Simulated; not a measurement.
# C₄H₂F₄: single points with varied inputs

How do the results and run time of C₄H₂F₄ respond when the settings are drawn wide?

Computed with an electronic-structure code, Gaussian basis. Level: the settings change from run to run.

**1. The molecule**

An earlier PBE0-D4 in a triple-zeta def2 set relaxation fixed the geometry.

SMILES `FC1=CC(F)(F)C1F`, 10 atoms, charge 0, spin multiplicity 1.

Atoms are counted from 1 here; the program's logs count them from 0.

Bond lengths: F1–C2 1.307 Å, C2–C3 1.332 Å, C2–C7 1.496 Å, C3–C4 1.497 Å, C3–H9 1.080 Å, C4–F5 1.352 Å, C4–F6 1.345 Å, C4–C7 1.559 Å, C7–F8 1.361 Å, C7–H10 1.093 Å. Angles: F1–C2–C3 133.4°, F1–C2–C7 128.7°, C3–C2–C7 97.8°, C2–C3–C4 90.8°, C2–C3–H9 136.1°, C4–C3–H9 133.1°, C3–C4–F5 115.8°, C3–C4–F6 116.4°, C3–C4–C7 88.6°, F5–C4–F6 106.8°, F5–C4–C7 114.9°, F6–C4–C7 113.8°, C2–C7–C4 82.6°, C2–C7–F8 116.4°, C2–C7–H10 116.9°, C4–C7–F8 115.6°, C4–C7–H10 114.3°, F8–C7–H10 109.1°.

**2. wB97/cc-pVTZ-DK**

Set apart from the defaults: charge +1, multiplicity 2, the search for lower states set to off.

Input file in.yaml:

```yaml
crystal:
  periodic: [false, false, false]
  atoms:
    - {symbol: F, position_ang: [-1.746566, -0.107660, 1.650298]}
    - {symbol: C, position_ang: [-0.855826, 0.026583, 0.703954]}
    - {symbol: C, position_ang: [-0.783164, 0.793127, -0.382509]}
    - {symbol: C, position_ang: [0.550274, 0.209605, -0.730557]}
    - {symbol: F, position_ang: [0.623685, -0.423298, -1.923278]}
    - {symbol: F, position_ang: [1.603128, 1.043690, -0.667115]}
    - {symbol: C, position_ang: [0.417801, -0.732403, 0.503974]}
    - {symbol: F, position_ang: [1.370015, -0.581269, 1.465279]}
    - {symbol: H, position_ang: [-1.422830, 1.513037, -0.870703]}
    - {symbol: H, position_ang: [0.326782, -1.792512, 0.253557]}
basis:
  gaussian: {orbitals: cc-pVTZ-DK}
total_charge: 1
magnetization: {spin_polarized: true, initial_magnetization: 1}
hamiltonian: {xc: {name: wB97}}
scf: {lower_state_search: off}
output: {forces: true}
```

Command:

```bash
dft run in.yaml --threads 4 --pin off --events-out ev --progress --plain --max-ram 11315MiB
```

The program printed, cut to the lines that bear on the results:

```text
Functional definition: wB97
  name "wB97"
  cite "Chai & Head-Gordon, J. Chem. Phys. 128, 084106 (2008) doi:10.1063/1.2834918"
  cite "Becke, J. Chem. Phys. 107, 8554 (1997) doi:10.1063/1.475007"
[...]
  # The coefficients of nought are those of the uniform gas.
[...]
      + integral(e_c_pw_opposite_spin*poly(b97_u_opposite, 1, cos1, cos2, cos3, cos4))
[...]
1364 factors; their error is unknown
380 factors; integrals over basis functions are off by at most 1.9e-5 eV
[...]
mean field -15049.74775888 eV, -553.0680290534 hartree, gradient 7.7e-6 eV, S^2 0.753852; 0 other end points of the search recorded, 0 dependent functions left out
[...]
reference -15049.74775237 eV, -553.0680288141 hartree; 31, 30 occupied and 237, 238 virtual orbitals, 1364 factors
Total energy: -15049.74775237 eV, -553.0680288141 hartree
Relativity: scalar
Atom 0 at    -1.746566    -0.107660     1.650298 Å, force     1.386969     0.596022    -1.729187 eV/Å
Atom 1 at    -0.855826     0.026583     0.703954 Å, force    -1.858446    -3.254369     5.568141 eV/Å
Atom 2 at    -0.783164     0.793127    -0.382509 Å, force    -0.664257     2.953760    -3.579920 eV/Å
Atom 3 at     0.550274     0.209605    -0.730557 Å, force     2.564008    -0.730017    -1.409490 eV/Å
Atom 4 at     0.623685    -0.423298    -1.923278 Å, force    -0.658240     0.220744     0.693550 eV/Å
Atom 5 at     1.603128     1.043690    -0.667115 Å, force    -0.970677     0.052031     0.364157 eV/Å
Atom 6 at     0.417801    -0.732403     0.503974 Å, force     1.312701    -0.074962     0.610081 eV/Å
Atom 7 at     1.370015    -0.581269     1.465279 Å, force    -0.653786     0.050712    -0.331026 eV/Å
Atom 8 at    -1.422830     1.513037    -0.870703 Å, force    -0.129019     0.261918     0.018363 eV/Å
Atom 9 at     0.326782    -1.792512     0.253557 Å, force    -0.329253    -0.075840    -0.204669 eV/Å
Dipole moment:    -1.021078     0.130387    -0.010877 e Å
Checks for a lower state left out: stability, starts, cluster_reference, orbital_swaps, neighbouring_geometries, increment
```

It took 12 s on 4 threads of Arm Neoverse V2, shared host; peak memory 0.53 GiB.

Largest force 6.712 eV/Å, ⟨S²⟩ 0.754.

**3. wB97M-V/cc-pVDZ**

This run has a point charge of 0.50 e beside it, high accuracy.

in.yaml: that of step 2 with these lines changed.

```diff
@@ -14,7 +14,5 @@
 basis:
-  gaussian: {orbitals: cc-pVTZ-DK}
-total_charge: 1
-magnetization: {spin_polarized: true, initial_magnetization: 1}
-hamiltonian: {xc: {name: wB97}}
-scf: {lower_state_search: off}
+  gaussian: {orbitals: cc-pVDZ, point_charges: [{charge: 0.50, position_ang: [4.461, 0.335, -0.342]}]}
+hamiltonian: {xc: {name: wB97M-V}}
+accuracy: high
 output: {forces: true}
```

Same command.

The program printed, cut to the lines that bear on the results:

```text
Functional definition: wB97M-V
  name "wB97M-V"
  cite "Mardirossian & Head-Gordon, J. Chem. Phys. 144, 214110 (2016) doi:10.1063/1.4952647"
  cite "Becke, J. Chem. Phys. 107, 8554 (1997) doi:10.1063/1.475007"
  cite "Vydrov & Van Voorhis, J. Chem. Phys. 133, 244103 (2010) doi:10.1063/1.3521275"
  # Of w^i u^j: cxij and so on, Table III.
[...]
  gx(w, u) = 1 - cx + cx01*u + cx10*w
  gss(w, u) = css00 + css04*u^4 + css10*w + css20*w^2 + css43*w^4*u^3
  gos(w, u) = cos00 + cos10*w + (cos20 + cos21*u)*w^2 + (cos60 + cos61*u)*w^6
[...]
      + integral(e_c_pw_mod_opposite_spin*gos(b97_w_opposite, b97_u_opposite)) + vv10(b, c)
2781 factors; integrals over basis functions are off by at most 2.8e-9 eV
385 factors; integrals over basis functions are off by at most 2.4e-9 eV
[...]
Atom 0 at    -1.746566    -0.107660     1.650298 Å, force    -0.256146    -0.070090     0.281745 eV/Å
Atom 1 at    -0.855826     0.026583     0.703954 Å, force    -0.042114    -0.063002     0.161927 eV/Å
Atom 2 at    -0.783164     0.793127    -0.382509 Å, force     0.107789     0.157944    -0.202942 eV/Å
Atom 3 at     0.550274     0.209605    -0.730557 Å, force    -0.723496    -0.429125     0.123114 eV/Å
Atom 4 at     0.623685    -0.423298    -1.923278 Å, force     0.117965    -0.144775    -0.275913 eV/Å
Atom 5 at     1.603128     1.043690    -0.667115 Å, force     0.813374     0.423485     0.108051 eV/Å
Atom 6 at     0.417801    -0.732403     0.503974 Å, force    -0.174624    -0.026567    -0.298847 eV/Å
Atom 7 at     1.370015    -0.581269     1.465279 Å, force     0.486243     0.158073     0.300788 eV/Å
Atom 8 at    -1.422830     1.513037    -0.870703 Å, force    -0.176285     0.179383    -0.119831 eV/Å
Atom 9 at     0.326782    -1.792512     0.253557 Å, force    -0.058887    -0.213663    -0.085648 eV/Å
Dipole moment:    -0.535026    -0.060201    -0.039064 e Å
```

It took 41 s on 4 threads of Arm Neoverse V2, shared host; peak memory 0.94 GiB.

Largest force 0.923 eV/Å, dipole 2.59 D.

**4. PBE0-DH/def2-mTZVP**

This run has high accuracy.

in.yaml: that of step 3 with these lines changed.

```diff
@@ -14,5 +14,4 @@
 basis:
-  gaussian: {orbitals: cc-pVDZ, point_charges: [{charge: 0.50, position_ang: [4.461, 0.335, -0.342]}]}
-hamiltonian: {xc: {name: wB97M-V}}
+  gaussian: {orbitals: def2-mTZVP}
+hamiltonian: {xc: {name: PBE0-DH}}
 accuracy: high
-output: {forces: true}
```

Same command.

The program printed, cut to the lines that bear on the results:

```text
Functional definition: PBE0-DH
  name "PBE0-DH"
  cite "Brémond & Adamo, J. Chem. Phys. 135, 024106 (2011) doi:10.1063/1.3604569"
  cite "Perdew, Burke & Ernzerhof, Phys. Rev. Lett. 77, 3865 (1996) doi:10.1103/PhysRevLett.77.3865"
[...]
3245 factors; integrals over basis functions are off by at most 2.0e-8 eV
[...]
mean field -15029.94241630 eV, -552.3401961382 hartree, gradient 9.6e-8 eV, S^2 0.000000; 0 other end points of the search recorded, 0 dependent functions left out
8 core orbitals not correlated: weight in the atoms' cores, before any rotation towards them, 1.000 or more for the frozen orbitals, at most 0.000 for the correlated occupied ones
reference -15029.94241784 eV, -552.3401961946 hartree; 23, 23 occupied and 127, 127 virtual orbitals, 3245 factors
second order -43.17665364 eV of doubles, -0.00000000 eV of singles
Total energy: -15035.33949954 eV, -552.5385352890 hartree
```

Wall time 10 s (4 threads of Arm Neoverse V2, shared host); peak memory 0.77 GiB.

**5. r2SCANh/cc-pVTZ-DK**

This run has D3(BJ) dispersion.

in.yaml: that of step 4 with these lines changed.

```diff
@@ -14,4 +14,4 @@
 basis:
-  gaussian: {orbitals: def2-mTZVP}
-hamiltonian: {xc: {name: PBE0-DH}}
-accuracy: high
+  gaussian: {orbitals: cc-pVTZ-DK}
+hamiltonian: {xc: {name: r2SCANh}, dispersion: d3bj}
+output: {forces: true}
```

Launched as before.

The program printed, cut to the lines that bear on the results:

```text
Warning: the engine holds no damping parameters fitted to this dispersion correction and functional, so the run takes those fitted to r2scanh beside the three-body term, which d3bj leaves out (hamiltonian.dispersion, under Limitations)
Functional definition: r2SCANh
  name "r2SCANh"
  cite "Bursch, Neugebauer, Ehlert & Grimme, J. Chem. Phys. 156, 134105 (2022) doi:10.1063/5.0086040"
  cite "Furness, Kaplan, Ning, Perdew & Sun, J. Phys. Chem. Lett. 11, 8208 (2020) doi:10.1021/acs.jpclett.0c02405"
  cite "Furness, Kaplan, Ning, Perdew & Sun, J. Phys. Chem. Lett. 11, 9248 (2020) doi:10.1021/acs.jpclett.0c03077"
  parent r2scan
[...]
1364 factors; their error is unknown
[...]
mean field -15055.36244410 eV, -553.2743649294 hartree, gradient 1.5e-5 eV, S^2 0.000000; 0 other end points of the search recorded, 0 dependent functions left out
[...]
reference -15055.36245096 eV, -553.2743651815 hartree; 31, 31 occupied and 237, 237 virtual orbitals, 1364 factors
Total energy: -15055.41711621 eV, -553.2763740924 hartree
Relativity: scalar
Atom 0 at    -1.746566    -0.107660     1.650298 Å, force    -0.083100    -0.015940     0.098301 eV/Å
Atom 1 at    -0.855826     0.026583     0.703954 Å, force     0.088527     0.016912    -0.092383 eV/Å
Atom 2 at    -0.783164     0.793127    -0.382509 Å, force    -0.095960     0.125370    -0.074229 eV/Å
Atom 3 at     0.550274     0.209605    -0.730557 Å, force    -0.103744    -0.000722     0.081674 eV/Å
Atom 4 at     0.623685    -0.423298    -1.923278 Å, force     0.010498    -0.043587    -0.102513 eV/Å
Atom 5 at     1.603128     1.043690    -0.667115 Å, force     0.094544     0.044881     0.020875 eV/Å
Atom 6 at     0.417801    -0.732403     0.503974 Å, force    -0.066542    -0.177990    -0.074612 eV/Å
Atom 7 at     1.370015    -0.581269     1.465279 Å, force     0.098739     0.044592     0.090171 eV/Å
Atom 8 at    -1.422830     1.513037    -0.870703 Å, force     0.049134    -0.063325     0.037031 eV/Å
Atom 9 at     0.326782    -1.792512     0.253557 Å, force     0.007905     0.069808     0.015684 eV/Å
Dipole moment:    -0.418079    -0.045987    -0.062266 e Å
```

Run time: 9.5 s. Hardware: 4 threads of Arm Neoverse V2, shared host; peak memory 0.78 GiB.

Largest force 0.204 eV/Å, dipole 2.04 D.

**6. B2PLYP/def2-SVPD**

This run has density fitting with def2-universal-jkfit, a grid of angular degree 23, high accuracy.

in.yaml: that of step 5 with these lines changed.

```diff
@@ -14,4 +14,5 @@
 basis:
-  gaussian: {orbitals: cc-pVTZ-DK}
-hamiltonian: {xc: {name: r2SCANh}, dispersion: d3bj}
+  gaussian: {orbitals: def2-SVPD, fitting: {mean_field: def2-universal-jkfit}, final_grid: {core_spheres: 8, valence_spheres: 7, degree: 23}}
+hamiltonian: {xc: {name: B2PLYP}}
+accuracy: high
 output: {forces: true}
```

Same command.

The program printed, cut to the lines that bear on the results:

```text
Functional definition: B2PLYP
  name "B2PLYP"
  cite "Grimme, J. Chem. Phys. 124, 034108 (2006) doi:10.1063/1.2148954"
  cite "Becke, Phys. Rev. A 38, 3098 (1988) doi:10.1103/PhysRevA.38.3098"
  cite "Lee, Yang & Parr, Phys. Rev. B 37, 785 (1988) doi:10.1103/PhysRevB.37.785"
[...]
644 factors; integrals over basis functions are off by at most 2.0e-1 eV
[...]
mean field -15012.02278057 eV, -551.6816616714 hartree, gradient 3.4e-8 eV, S^2 0.000000; 0 other end points of the search recorded, 0 dependent functions left out
8 core orbitals not correlated: weight in the atoms' cores, before any rotation towards them, 1.000 or more for the frozen orbitals, at most 0.000 for the correlated occupied ones
reference -15012.02280370 eV, -551.6816625213 hartree; 23, 23 occupied and 157, 157 virtual orbitals, 644 factors
second order -42.83989714 eV of doubles, -0.00000000 eV of singles
[...]
Atom 0 at    -1.746566    -0.107660     1.650298 Å, force    -0.347629    -0.057535     0.369212 eV/Å
Atom 1 at    -0.855826     0.026583     0.703954 Å, force     0.071864    -0.248318     0.322731 eV/Å
Atom 2 at    -0.783164     0.793127    -0.382509 Å, force    -0.055007     0.391431    -0.473797 eV/Å
Atom 3 at     0.550274     0.209605    -0.730557 Å, force    -0.067374    -0.032645     0.118058 eV/Å
Atom 4 at     0.623685    -0.423298    -1.923278 Å, force     0.006067    -0.230619    -0.395609 eV/Å
Atom 5 at     1.603128     1.043690    -0.667115 Å, force     0.328066     0.284598     0.039882 eV/Å
Atom 6 at     0.417801    -0.732403     0.503974 Å, force    -0.087930    -0.161691    -0.125979 eV/Å
Atom 7 at     1.370015    -0.581269     1.465279 Å, force     0.295587     0.059762     0.299161 eV/Å
Atom 8 at    -1.422830     1.513037    -0.870703 Å, force    -0.135725     0.166180    -0.104264 eV/Å
Atom 9 at     0.326782    -1.792512     0.253557 Å, force    -0.007920    -0.171164    -0.049395 eV/Å
Dipole moment:    -0.450715    -0.044081    -0.086409 e Å
```

Run time: 6 s. Hardware: 4 threads of Arm Neoverse V2, shared host; peak memory 0.5 GiB.

Largest force 0.617 eV/Å, dipole 2.21 D.

(Part 1 of 2 ends here.)
